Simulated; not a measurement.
# FeB2W2: properties at the relaxed cell, part 2 of 2

The task, for FeB2W2: relax it again with other functionals.

DFT PBE, scalar-relativistic, plane waves, PAW. Steps at another level of theory say so in their titles or inputs.

### Step 3. The cell under PBE+D3(BJ)

input.yaml reads:

```yaml
crystal:
  lattice:
    - [-1.5832322307, 2.2925000366, 3.5694868005]
    - [1.5832322307, -2.2925000366, 3.5694868005]
    - [1.5832322307, 2.2925000366, -3.5694868005]
  atoms:
    - { symbol: Fe, position: [0.0, 0.0, 0.0] }
    - { symbol: B, position: [0.7052920716, 0.5, 0.2052920716] }
    - { symbol: B, position: [0.2947079284, 0.5, 0.7947079284] }
    - { symbol: W, position: [0.7028166373, 0.2028166373, 0.5] }
    - { symbol: W, position: [0.2971833627, 0.7971833627, 0.5] }
basis:
  ecutwfc: 420
kpoints:
  mp_grid: { grid: [14, 14, 14] }
hamiltonian:
  xc: pbe
  dispersion: d3bj
scf:
  occupations: { method: gaussian, width: 0.1 }
output:
  forces: true
  stress: true
  eigenvalues: true
relax:
  adjacent_minimum: "off"
  f_tol: 0.005
  max_steps: 50
  cell: { stress_tol: 0.05 }
```

The run is started by

```console
> dft run input.yaml --threads 1 --pin off --max-ram 2560MiB --backend cpu --events-out ev --progress --plain --runs-dir out
```

The program printed:

```text
Warning: RAYON_NUM_THREADS=1 ignored (pool sized by the plan → 1); use --threads N
[... 5 set-up lines as earlier in the session ...]
Functional definition: PBE
  parameter kappa = 0.804
  parameter beta = 0.06672455060314922
  exchange = pbe_x(kappa = kappa, mu = beta*pi^2/3)
  correlation = pbe_c(beta = beta)
Crystal: 5 atoms, lattice volume = 51.823 Å³
Basis set: ecut = 420 eV, 1017 PW (Γ), exchange–correlation on 64×64×64 points (8 copies of the dense FFT grid, shifted against one another)
Bands: 30, of which v1, the nominal top of the filled ones, is band 25 counted from 1 (24 counted from 0)
[... 2 set-up lines as earlier in the session ...]
k-points: 428 of 2744
[... 9 set-up lines as earlier in the session ...]
Functional: x = pbe(κ = 0.804, μ = 0.2195149727645171), c = pbe(β = 0.06672455060314922)
SCF iter   1: F=—  HF=-25566.540684 eV  |F-HF|=—  |Δ(HF+E_count)|=         —  Δρ=6.15e-3  dr2=4.40e-3  ethr=1.77e-3  ⟨swp⟩=5.3  Hψ=48062  notcnv=0
preconditioner: auto → Kerker (q_TF=auto, 2.712 Å⁻¹)  [metal: Δε(μ)=0.003 eV  Ē_g=6.107 eV  σ=0.100 eV  W_gap=0.02  n_scr=14 (ndim 8)  ℏωp=26.3 eV  f_vac=0.000  D(μ)=2.53/eV (n_scr^D=16)]
SCF iter   2: F=—  HF=-25566.540555 eV  |F-HF|=—  |Δ(HF+E_count)|=   1.29e-4  Δρ=3.21e-3  dr2=1.41e-3  ethr=8.80e-6  ⟨swp⟩=1.5  Hψ=17431  notcnv=0
SCF iter   3: F=—  HF=-25566.540550 eV  |F-HF|=—  |Δ(HF+E_count)|=   5.16e-6  Δρ=3.91e-4  dr2=3.59e-5  ethr=2.82e-6  ⟨swp⟩=1.1  Hψ=12980  notcnv=0
SCF iter   4: F=—  HF=-25566.540541 eV  |F-HF|=—  |Δ(HF+E_count)|=   9.31e-6  Δρ=1.18e-4  dr2=4.49e-6  ethr=7.18e-8  ⟨swp⟩=2.5  Hψ=18778  notcnv=0
iter 5 did not close the SCF: its close was put off for the readings that it lacked (scf_convergence_deferred on its scf_iter line)
SCF iter   5: F=-25566.540540 eV  HF=-25566.540540 eV  |F-HF|=4.56e-8  |Δ(HF+E_count)|=   5.20e-7  Δρ=1.84e-5  dr2=7.92e-8  ethr=8.98e-9  ⟨swp⟩=2.5  Hψ=18170  notcnv=0
SCF iter   6: F=-25566.540540 eV  HF=-25566.540540 eV  |F-HF|=3.16e-8  |Δ(HF+E_count)|=  7.39e-10  Δρ=1.03e-5  dr2=4.45e-8  ethr=1.58e-10  ⟨swp⟩=3.6  Hψ=51234  notcnv=0
SCF 1 converged in 6 iterations: F = -25566.540540 eV  dr2 = 4.45e-8
relax step   1: F+E_penalty+E_count = -25566.54054034 eV  Δ(F+E_penalty+E_count) = +0.000e0 eV  max|allowed force component| = 7.961e-3 eV/Å  Δτ_max = 0.0000 Å  P = -7.617 GPa  Ω = 51.823 Å³  (6 SCF iters, dr2 threshold 1.00e-7 eV, accepted)
Crystal: 5 atoms, lattice volume = 50.246 Å³
Basis set: ecut = 420 eV, 977 PW (Γ), exchange–correlation on 64×64×64 points (8 copies of the dense FFT grid, shifted against one another)
[... 2 set-up lines as earlier in the session ...]
iter 1 solved again at ethr=5.29e-5 eV; its pass at ethr=3.10e-3 eV (dr2=2.65e-2 eV) is discarded
SCF iter   1: F=—  HF=-25566.568968 eV  |F-HF|=—  |Δ(HF+E_count)|=         —  Δρ=5.19e-3  dr2=2.67e-2  ethr=5.29e-5  ⟨swp⟩=1.0  Hψ=68781  notcnv=0
preconditioner: auto → Kerker (q_TF=auto, 2.726 Å⁻¹)  [metal: Δε(μ)=0.003 eV  Ē_g=6.323 eV  σ=0.100 eV  W_gap=0.02  n_scr=14 (ndim 8)  ℏωp=26.7 eV  f_vac=0.000  D(μ)=2.38/eV (n_scr^D=16)]
SCF iter   2: F=—  HF=-25566.565031 eV  |F-HF|=—  |Δ(HF+E_count)|=   3.94e-3  Δρ=3.02e-3  dr2=9.12e-3  ethr=5.29e-5  ⟨swp⟩=1.3  Hψ=13042  notcnv=0
SCF iter   3: F=—  HF=-25566.563396 eV  |F-HF|=—  |Δ(HF+E_count)|=   1.64e-3  Δρ=3.96e-4  dr2=1.44e-4  ethr=1.82e-5  ⟨swp⟩=2.0  Hψ=17292  notcnv=0
SCF iter   4: F=—  HF=-25566.563362 eV  |F-HF|=—  |Δ(HF+E_count)|=   3.43e-5  Δρ=1.51e-4  dr2=1.48e-5  ethr=2.87e-7  ⟨swp⟩=2.0  Hψ=18039  notcnv=0
SCF iter   5: F=—  HF=-25566.563360 eV  |F-HF|=—  |Δ(HF+E_count)|=   1.62e-6  Δρ=6.98e-5  dr2=1.92e-6  ethr=2.96e-8  ⟨swp⟩=2.1  Hψ=16675  notcnv=0
SCF iter   6: F=-25566.563360 eV  HF=-25566.563360 eV  |F-HF|=9.26e-8  |Δ(HF+E_count)|=   2.32e-7  Δρ=1.42e-5  dr2=1.30e-7  ethr=1.00e-9  ⟨swp⟩=5.7  Hψ=52330  notcnv=0
SCF 2 converged in 6 iterations: F = -25566.563360 eV  dr2 = 1.30e-7
relax step   2: F+E_penalty+E_count = -25566.56335983 eV  Δ(F+E_penalty+E_count) = -2.282e-2 eV  max|allowed force component| = 4.248e-2 eV/Å  Δτ_max = 0.0059 Å  P = +3.088 GPa  Ω = 50.246 Å³  energy of the carried Pulay correction = +1.480e-3 eV  (6 SCF iters, dr2 threshold 5.00e-7 eV, accepted)
Crystal: 5 atoms, lattice volume = 50.698 Å³
Basis set: ecut = 420 eV, 997 PW (Γ), exchange–correlation on 64×64×64 points (8 copies of the dense FFT grid, shifted against one another)
iter 1 solved again at ethr=7.24e-6 eV; its pass at ethr=3.10e-3 eV (dr2=3.62e-3 eV) is discarded
SCF iter   1: F=—  HF=-25566.569948 eV  |F-HF|=—  |Δ(HF+E_count)|=         —  Δρ=2.07e-3  dr2=3.64e-3  ethr=7.24e-6  ⟨swp⟩=2.0  Hψ=66807  notcnv=0
preconditioner: auto → Kerker (q_TF=auto, 2.722 Å⁻¹)  [metal: Δε(μ)=0.001 eV  Ē_g=6.234 eV  σ=0.100 eV  W_gap=0.01  n_scr=14 (ndim 8)  ℏωp=26.6 eV  f_vac=0.000  D(μ)=2.44/eV (n_scr^D=16)]
SCF iter   2: F=—  HF=-25566.569482 eV  |F-HF|=—  |Δ(HF+E_count)|=   4.66e-4  Δρ=1.13e-3  dr2=1.15e-3  ethr=7.24e-6  ⟨swp⟩=1.1  Hψ=12888  notcnv=0
SCF iter   3: F=—  HF=-25566.569270 eV  |F-HF|=—  |Δ(HF+E_count)|=   2.12e-4  Δρ=1.77e-4  dr2=2.85e-5  ethr=2.30e-6  ⟨swp⟩=2.1  Hψ=16346  notcnv=0
SCF iter   4: F=—  HF=-25566.569259 eV  |F-HF|=—  |Δ(HF+E_count)|=   1.10e-5  Δρ=5.50e-5  dr2=1.44e-6  ethr=5.70e-8  ⟨swp⟩=2.0  Hψ=17003  notcnv=0
iter 5 did not close the SCF: its close was put off for the readings that it lacked (scf_convergence_deferred on its scf_iter line)
SCF iter   5: F=-25566.569258 eV  HF=-25566.569259 eV  |F-HF|=2.12e-7  |Δ(HF+E_count)|=   2.89e-7  Δρ=2.61e-5  dr2=2.82e-7  ethr=2.88e-9  ⟨swp⟩=2.0  Hψ=18447  notcnv=0
SCF iter   6: F=-25566.569259 eV  HF=-25566.569259 eV  |F-HF|=2.25e-8  |Δ(HF+E_count)|=   4.14e-8  Δρ=7.22e-6  dr2=2.99e-8  ethr=5.64e-10  ⟨swp⟩=2.7  Hψ=44834  notcnv=0
SCF 3 converged in 6 iterations: F = -25566.569259 eV  dr2 = 2.99e-8
relax step   3: F+E_penalty+E_count = -25566.56925852 eV  Δ(F+E_penalty+E_count) = -5.899e-3 eV  max|allowed force component| = 5.471e-2 eV/Å  Δτ_max = 0.0013 Å  P = -0.178 GPa  Ω = 50.698 Å³  energy of the carried Pulay correction = +1.052e-3 eV  (6 SCF iters, dr2 threshold 5.00e-7 eV, accepted)
Crystal: 5 atoms, lattice volume = 50.689 Å³
iter 1 solved again at ethr=3.91e-8 eV; its pass at ethr=3.10e-3 eV (dr2=1.96e-5 eV) is discarded
SCF iter   1: F=—  HF=-25566.569402 eV  |F-HF|=—  |Δ(HF+E_count)|=         —  Δρ=2.41e-4  dr2=2.18e-5  ethr=3.91e-8  ⟨swp⟩=2.0  Hψ=61193  notcnv=0
preconditioner: auto → Kerker (q_TF=auto, 2.722 Å⁻¹)  [metal: Δε(μ)=0.002 eV  Ē_g=6.244 eV  σ=0.100 eV  W_gap=0.01  n_scr=14 (ndim 8)  ℏωp=26.6 eV  f_vac=0.000  D(μ)=2.43/eV (n_scr^D=16)]
SCF iter   2: F=—  HF=-25566.569395 eV  |F-HF|=—  |Δ(HF+E_count)|=   7.65e-6  Δρ=1.37e-4  dr2=7.99e-6  ethr=3.91e-8  ⟨swp⟩=1.1  Hψ=12879  notcnv=0
SCF iter   3: F=—  HF=-25566.569392 eV  |F-HF|=—  |Δ(HF+E_count)|=   2.23e-6  Δρ=2.39e-5  dr2=3.01e-7  ethr=1.60e-8  ⟨swp⟩=2.0  Hψ=17216  notcnv=0
iter 4 did not close the SCF: its close was put off for the readings that it lacked (scf_convergence_deferred on its scf_iter line)
SCF iter   4: F=-25566.569392 eV  HF=-25566.569392 eV  |F-HF|=1.68e-8  |Δ(HF+E_count)|=   1.04e-7  Δρ=7.56e-6  dr2=2.70e-8  ethr=6.02e-10  ⟨swp⟩=2.0  Hψ=17490  notcnv=0
iter 5 did not close the SCF: its close was put off for the readings that it lacked (scf_convergence_deferred on its scf_iter line)
SCF iter   5: F=-25566.569392 eV  HF=-25566.569392 eV  |F-HF|=7.20e-10  |Δ(HF+E_count)|=   7.56e-9  Δρ=2.01e-6  dr2=1.24e-9  ethr=5.41e-11  ⟨swp⟩=2.0  Hψ=18404  notcnv=0
SCF iter   6: F=-25566.569392 eV  HF=-25566.569392 eV  |F-HF|=2.91e-11  |Δ(HF+E_count)|=  8.73e-11  Δρ=4.58e-7  dr2=3.63e-11  ethr=2.49e-12  ⟨swp⟩=1.1  Hψ=34746  notcnv=0
SCF 4 converged in 6 iterations: F = -25566.569392 eV  dr2 = 3.63e-11
relax step   4: F+E_penalty+E_count = -25566.56939231 eV  Δ(F+E_penalty+E_count) = -1.338e-4 eV  max|allowed force component| = 8.634e-3 eV/Å  Δτ_max = 0.0019 Å  P = -0.091 GPa  Ω = 50.689 Å³  energy of the carried Pulay correction = +1.059e-3 eV  (6 SCF iters, dr2 threshold 2.09e-7 eV, accepted)
Crystal: 5 atoms, lattice volume = 50.675 Å³
iter 1 solved again at ethr=2.95e-8 eV; its pass at ethr=3.10e-3 eV (dr2=1.48e-5 eV) is discarded
SCF iter   1: F=—  HF=-25566.569429 eV  |F-HF|=—  |Δ(HF+E_count)|=         —  Δρ=1.31e-4  dr2=1.51e-5  ethr=2.95e-8  ⟨swp⟩=2.1  Hψ=61684  notcnv=0
preconditioner: auto → Kerker (q_TF=auto, 2.722 Å⁻¹)  [metal: Δε(μ)=0.001 eV  Ē_g=6.246 eV  σ=0.100 eV  W_gap=0.01  n_scr=14 (ndim 8)  ℏωp=26.6 eV  f_vac=0.000  D(μ)=2.42/eV (n_scr^D=16)]
SCF iter   2: F=—  HF=-25566.569422 eV  |F-HF|=—  |Δ(HF+E_count)|=   6.39e-6  Δρ=8.14e-5  dr2=6.21e-6  ethr=2.95e-8  ⟨swp⟩=1.0  Hψ=12840  notcnv=0
iter 3 did not close the SCF: its close was put off for the readings that it lacked (scf_convergence_deferred on its scf_iter line)
SCF iter   3: F=-25566.569420 eV  HF=-25566.569421 eV  |F-HF|=5.30e-8  |Δ(HF+E_count)|=   1.67e-6  Δρ=8.82e-6  dr2=7.04e-8  ethr=1.24e-8  ⟨swp⟩=2.0  Hψ=17802  notcnv=0
iter 4 did not close the SCF: its close was put off for the readings that it lacked (scf_convergence_deferred on its scf_iter line)
SCF iter   4: F=-25566.569421 eV  HF=-25566.569421 eV  |F-HF|=1.55e-9  |Δ(HF+E_count)|=   2.04e-8  Δρ=3.24e-6  dr2=3.52e-9  ethr=1.41e-10  ⟨swp⟩=2.0  Hψ=18383  notcnv=0
iter 5 did not close the SCF: its close was put off for the readings that it lacked (scf_convergence_deferred on its scf_iter line)
SCF iter   5: F=-25566.569421 eV  HF=-25566.569421 eV  |F-HF|=1.48e-9  |Δ(HF+E_count)|=  1.96e-10  Δρ=1.84e-6  dr2=1.54e-9  ethr=7.03e-12  ⟨swp⟩=2.0  Hψ=23594  notcnv=0
SCF iter   6: F=-25566.569421 eV  HF=-25566.569421 eV  |F-HF|=1.27e-10  |Δ(HF+E_count)|=  1.16e-10  Δρ=4.41e-7  dr2=1.69e-10  ethr=3.08e-12  ⟨swp⟩=1.5  Hψ=29252  notcnv=0
SCF 5 converged in 6 iterations: F = -25566.569421 eV  dr2 = 1.69e-10
relax step   5: F+E_penalty+E_count = -25566.56942051 eV  Δ(F+E_penalty+E_count) = -2.820e-5 eV  max|allowed force component| = 5.045e-3 eV/Å  Δτ_max = 0.0007 Å  P = +0.006 GPa  Ω = 50.675 Å³  energy of the carried Pulay correction = +1.073e-3 eV  (6 SCF iters, dr2 threshold 9.98e-8 eV, accepted)
Crystal: 5 atoms, lattice volume = 50.676 Å³
iter 1 solved again at ethr=6.76e-9 eV; its pass at ethr=3.10e-3 eV (dr2=3.38e-6 eV) is discarded
SCF iter   1: F=—  HF=-25566.569426 eV  |F-HF|=—  |Δ(HF+E_count)|=         —  Δρ=6.11e-5  dr2=3.35e-6  ethr=6.76e-9  ⟨swp⟩=1.1  Hψ=50940  notcnv=0
preconditioner: auto → Kerker (q_TF=auto, 2.722 Å⁻¹)  [metal: Δε(μ)=0.002 eV  Ē_g=6.246 eV  σ=0.100 eV  W_gap=0.01  n_scr=14 (ndim 8)  ℏωp=26.6 eV  f_vac=0.000  D(μ)=2.42/eV (n_scr^D=16)]
SCF iter   2: F=—  HF=-25566.569421 eV  |F-HF|=—  |Δ(HF+E_count)|=   4.51e-6  Δρ=3.38e-5  dr2=1.19e-6  ethr=6.71e-9  ⟨swp⟩=1.0  Hψ=12840  notcnv=0
SCF iter   3: F=—  HF=-25566.569421 eV  |F-HF|=—  |Δ(HF+E_count)|=   2.73e-7  Δρ=5.38e-6  dr2=2.40e-8  ethr=2.38e-9  ⟨swp⟩=2.0  Hψ=17410  notcnv=0
iter 4 did not close the SCF: its close was put off for the readings that it lacked (scf_convergence_deferred on its scf_iter line)
SCF iter   4: F=-25566.569421 eV  HF=-25566.569421 eV  |F-HF|=5.64e-10  |Δ(HF+E_count)|=   3.79e-9  Δρ=1.82e-6  dr2=1.15e-9  ethr=4.81e-11  ⟨swp⟩=2.0  Hψ=18208  notcnv=0
iter 5 did not close the SCF: its close was put off for the readings that it lacked (scf_convergence_deferred on its scf_iter line)
SCF iter   5: F=-25566.569421 eV  HF=-25566.569421 eV  |F-HF|=3.64e-12  |Δ(HF+E_count)|=  1.24e-10  Δρ=2.34e-7  dr2=3.07e-11  ethr=2.30e-12  ⟨swp⟩=2.4  Hψ=17874  notcnv=0
SCF iter   6: F=-25566.569421 eV  HF=-25566.569421 eV  |F-HF|=0.00e0  |Δ(HF+E_count)|=    0.00e0  Δρ=1.43e-7  dr2=1.06e-11  ethr=1.00e-12  ⟨swp⟩=2.0  Hψ=38085  notcnv=0
SCF 6 converged in 6 iterations: F = -25566.569421 eV  dr2 = 1.06e-11
relax step   6: F+E_penalty+E_count = -25566.56942115 eV  Δ(F+E_penalty+E_count) = -6.409e-7 eV  max|allowed force component| = 2.124e-4 eV/Å  Δτ_max = 0.0003 Å  P = -0.000 GPa  Ω = 50.676 Å³  energy of the carried Pulay correction = +1.072e-3 eV  (6 SCF iters, dr2 threshold 1.59e-9 eV, accepted)
Initial wavefunctions: pseudopotential atomic-orbital guess (no wavefunctions were taken with the density)
iter 1 solved again at ethr=1.43e-7 eV; its pass at ethr=3.10e-3 eV (dr2=7.17e-5 eV) is discarded
SCF iter   1: F=—  HF=-25566.568415 eV  |F-HF|=—  |Δ(HF+E_count)|=         —  Δρ=6.24e-5  dr2=2.70e-7  ethr=1.43e-7  ⟨swp⟩=3.6  Hψ=79776  notcnv=0
SCF iter   2: F=—  HF=-25566.568411 eV  |F-HF|=—  |Δ(HF+E_count)|=   4.22e-6  Δρ=3.31e-5  dr2=6.92e-8  ethr=5.40e-10  ⟨swp⟩=2.1  Hψ=20373  notcnv=0
SCF iter   3: F=—  HF=-25566.568411 eV  |F-HF|=—  |Δ(HF+E_count)|=   9.95e-8  Δρ=3.02e-6  dr2=1.22e-9  ethr=1.38e-10  ⟨swp⟩=2.3  Hψ=21538  notcnv=0
SCF iter   4: F=—  HF=-25566.568411 eV  |F-HF|=—  |Δ(HF+E_count)|=  5.49e-10  Δρ=5.62e-7  dr2=1.50e-10  ethr=2.44e-12  ⟨swp⟩=2.8  Hψ=22894  notcnv=0
iter 5 did not close the SCF: its close was put off for the readings that it lacked (scf_convergence_deferred on its scf_iter line)
SCF iter   5: F=-25566.568411 eV  HF=-25566.568411 eV  |F-HF|=3.64e-11  |Δ(HF+E_count)|=  7.28e-12  Δρ=2.48e-7  dr2=3.38e-11  ethr=1.00e-12  ⟨swp⟩=1.0  Hψ=12840  notcnv=0
iter 6 did not close the SCF: its close was put off for the readings that it lacked (scf_convergence_deferred on its scf_iter line)
SCF iter   6: F=-25566.568411 eV  HF=-25566.568411 eV  |F-HF|=0.00e0  |Δ(HF+E_count)|=  1.46e-11  Δρ=5.53e-8  dr2=1.47e-12  ethr=1.00e-12  ⟨swp⟩=1.0  Hψ=12840  notcnv=0
iter 7 did not close the SCF: its close was put off for the readings that it lacked (scf_convergence_deferred on its scf_iter line)
SCF iter   7: F=-25566.568411 eV  HF=-25566.568411 eV  |F-HF|=0.00e0  |Δ(HF+E_count)|=    0.00e0  Δρ=8.33e-9  dr2=1.70e-14  ethr=1.00e-12  ⟨swp⟩=1.0  Hψ=12840  notcnv=0
iter 8 did not close the SCF: its close was put off for the readings that it lacked (scf_convergence_deferred on its scf_iter line)
SCF iter   8: F=-25566.568411 eV  HF=-25566.568411 eV  |F-HF|=7.28e-12  |Δ(HF+E_count)|=  7.28e-12  Δρ=3.11e-9  dr2=3.44e-15  ethr=1.00e-12  ⟨swp⟩=1.0  Hψ=12840  notcnv=0
SCF iter   9: F=-25566.568411 eV  HF=-25566.568411 eV  |F-HF|=3.64e-12  |Δ(HF+E_count)|=  3.64e-12  Δρ=5.41e-10  dr2=1.96e-16  ethr=1.00e-12  ⟨swp⟩=1.0  Hψ=27411  notcnv=0
SCF 7 converged in 9 iterations: F = -25566.568411 eV  dr2 = 1.96e-16
relax step   7: F+E_penalty+E_count = -25566.56841099 eV  Δ(F+E_penalty+E_count) = +1.010e-3 eV  max|allowed force component| = 7.838e-5 eV/Å  Δτ_max = 0.0000 Å  P = -0.014 GPa  Ω = 50.676 Å³  stress off target by 1.59e-2 GPa  SCF on the basis re-selected at this cell (its energy is not comparable with the rows above)  (9 SCF iters)
basis re-selected at this cell: Δ(F+E_penalty+E_count) = +1.010e-3 eV, ΔP = -0.014 GPa vs the last step (what re-selecting the basis moved, of the pressure what is left beyond the Pulay correction that the steps carried, after the strain that the cell walked since its last selection, with what the two solves' SCF thresholds leave and, on support functions, any second-order correction that the steps lacked; it is no measure of the basis error at this ecutwfc). This SCF's stress stands 1.59e-2 GPa from its target on what of the cell is left free (relax.cell.stress_tol is 5.00e-2 GPa) and its largest allowed force component is 7.84e-5 eV/Å (relax.f_tol is 5.00e-3 eV/Å): within both
SCF converged after 9 iterations
Free energy (F): -25566.568411 eV
Harris-Foulkes:  -25566.568411 eV  (|F-HF|=3.64e-12)
Internal energy: -25566.556300 eV  (E = F + TS)
E sigma→0 (E₀):  -25566.562355 eV
Entropy (-TS):   -0.012111 eV (-2.422 meV/atom)
Fermi energy:    21.652455 eV
--- Per-component energies (eV) ---
  E_band       = -279.200371
  E_kinetic    = 1363.462137
  E_local      = -3564.932999  (includes V_loc(G=0)·N_el)
  E_nonlocal   = 234.001688
  E_hartree    = 1476.230187
  E_xc         = -722.578917
  E_vxc        = -714.487227  (∫ρ·V_xc dr)
  E_paw        = -18645.440395  (= ΣΔE_a)
  E_vpaw       = -549.705032  (= ΣTr[D̂ρ^β])
  E_aug_tail   = 0.000687  (compensation charges beyond the density's cutoff)
  E_ewald      = -5704.839843
  E_disp       = -2.458847  (pairwise vdW)
  E_smearing   = -0.012111  (= −TS)
  E_closure    = 0.000000  (closes the sum)
  Σ components = -25566.568411   (vs F -25566.568411, Δ=0.00e0)
--- Forces (eV/Å), atoms counted from 1 ---
  atom   1  Fe     0.00000000     0.00000000     0.00000000
  atom   2  B      0.00000000    -0.00002440     0.00000000
  atom   3  B      0.00000000     0.00002440     0.00000000
  atom   4  W      0.00000000     0.00000000     0.00007838
  atom   5  W      0.00000000     0.00000000    -0.00007838
  max |Σ_I F_I| component: 3.39e-21 eV/Å
--- Stress (GPa, compression-positive) ---
       -0.013397       0.000000       0.000000
        0.000000      -0.015902       0.000000
        0.000000       0.000000      -0.013203
  P = ⅓ Tr σ = -0.0142 GPa (-0.142 kbar)
--- Band table (eV; the first three rows and the last of 428) ---
  k-point 0: bands = ["-65.2222", "-52.5827", "-52.4911", "-31.4746", "-31.2847", "-31.2205", "-17.1780", "-17.0372", "-16.8182", "-16.7898", "-16.5607", "-16.4420", "8.7337", "14.1675", "15.5877", "15.8145", "16.8120", "17.1563", "17.3132", "18.5823", "19.0739", "19.3927", "19.8112", "21.0502", "21.3621", "21.8907", "24.0896", "24.5197", "25.0871", "25.5331"]
  k-point 1: bands = ["-65.2221", "-52.5804", "-52.4925", "-31.4745", "-31.2846", "-31.2218", "-17.1609", "-17.0393", "-16.8347", "-16.7736", "-16.5830", "-16.4574", "8.8602", "14.0032", "15.7426", "15.9279", "16.5909", "17.2041", "17.4904", "18.4476", "19.0019", "19.5200", "19.7792", "21.0823", "21.3591", "21.7356", "24.0875", "24.4173", "24.8742", "25.8572"]
  k-point 2: bands = ["-65.2219", "-52.5738", "-52.4963", "-31.4741", "-31.2842", "-31.2256", "-17.1198", "-17.0454", "-16.8572", "-16.7442", "-16.6592", "-16.4859", "9.2229", "13.6652", "15.8272", "16.2362", "16.5781", "17.3456", "17.6572", "18.0662", "18.7878", "19.6818", "19.7501", "21.1308", "21.4411", "21.4899", "23.9573", "24.1900", "24.7006", "26.1628"]
  k-point 427: bands = ["-65.2221", "-52.5662", "-52.5080", "-31.4754", "-31.2822", "-31.2208", "-17.2074", "-17.1225", "-16.8531", "-16.7226", "-16.5257", "-16.4106", "10.9005", "13.0863", "13.7614", "16.4181", "16.7656", "16.9249", "18.6179", "18.9859", "19.2437", "19.5997", "19.9447", "20.7758", "21.4330", "21.8162", "22.0527", "22.1267", "23.6782", "24.0009"]
--- Relaxed structure (6 steps of the walk, 6 accepted, 1 SCFs on fresh bases) ---
  F+E_penalty+E_count = -25566.56841099 eV   max|allowed force component| = 7.838e-5 eV/Å   (the final SCF, on the basis selected at the relaxed cell)
  cell:  # Å, volume = 50.6763 Å³
    - [-1.5713759472153874, 2.2753744743664406, 3.5433361042071554]
    - [1.5713759472153874, -2.2753744743664406, 3.5433361042071554]
    - [1.5713759472153874, 2.2753744743664406, -3.5433361042071554]
  atoms:
    - { symbol: Fe, position: [4.3869336040256027e-20, 4.859868022859236e-20, -4.7293441883363355e-21] }
    - { symbol: B, position: [0.7054577365736396, 0.5000000000000001, 0.20545773657363944] }
    - { symbol: B, position: [0.29454226342636053, 0.5000000000000001, 0.7945422634263606] }
    - { symbol: W, position: [0.7031632504702188, 0.2031632504702187, 0.5000000000000001] }
    - { symbol: W, position: [0.2968367495297815, 0.7968367495297817, 0.5000000000000001] }
```

Run time: 75 s. Hardware: 1 thread of AMD EPYC 9R45 (Zen 5), shared host; peak memory 0.83 GiB.

Step by step:

| step | energy from step 1 (eV/cell) | largest force component (eV/Å) | pressure (GPa) | volume (Å³) |
| --- | --- | --- | --- | --- |
| 1 | 0.0000 | 0.0080 | -7.62 | 51.82 |
| 2 | -0.0228 | 0.0425 | 3.09 | 50.25 |
| 3 | -0.0287 | 0.0547 | -0.18 | 50.70 |
| 4 | -0.0289 | 0.0086 | -0.09 | 50.69 |
| 5 | -0.0289 | 0.0050 | 0.01 | 50.68 |
| 6 | -0.0289 | 0.0002 | 0.00 | 50.68 |
| 7 | -0.0279 | 0.0001 | -0.01 | 50.68 |

Step 1 is the start. Step 7 repeats the geometry before it on a plane-wave basis chosen anew for that cell, so its energy need not be comparable with the rows above.

Lengths and angles in the start's conventional setting:

|  | before | after | change |
| --- | --- | --- | --- |
| a (Å) | 3.166 | 3.143 | -0.7 % |
| b (Å) | 4.585 | 4.551 | -0.7 % |
| c (Å) | 7.139 | 7.087 | -0.7 % |
| volume (Å³/atom) | 10.36 | 10.14 | -2.2 % |
| shortest distance (Å) | 1.883 | 1.870 | -0.7 % |
| space group (0.01 Å) | Immm | Immm | same |

Forces and stress were held to the start's 8 operations: a distortion of lower symmetry was not tested.

### Step 4. One structure, several functionals

Lengths are those of the vectors of the cell that was run.

| functional | a (Å) | b (Å) | c (Å) | volume (Å³/atom) | against the listed cell | gap on the mesh (eV) |
| --- | --- | --- | --- | --- | --- | --- |
| PBE | 4.528 | 4.528 | 4.528 | 10.36 | +1.5 % | 0.00 |
| LDA | 4.463 | 4.463 | 4.463 | 9.92 | -2.8 % | 0.00 |
| PBE+D3(BJ) | 4.495 | 4.495 | 4.495 | 10.14 | -0.7 % | 0.00 |

### Step 5. Reading

What follows sums up all 2 parts.

The volumes rise in the order LDA, PBE+D3(BJ), PBE, over 4.4 %. Spin-orbit coupling is left out for W. The final runs have no spin polarisation, so no magnetic state was tried and one may lie lower.
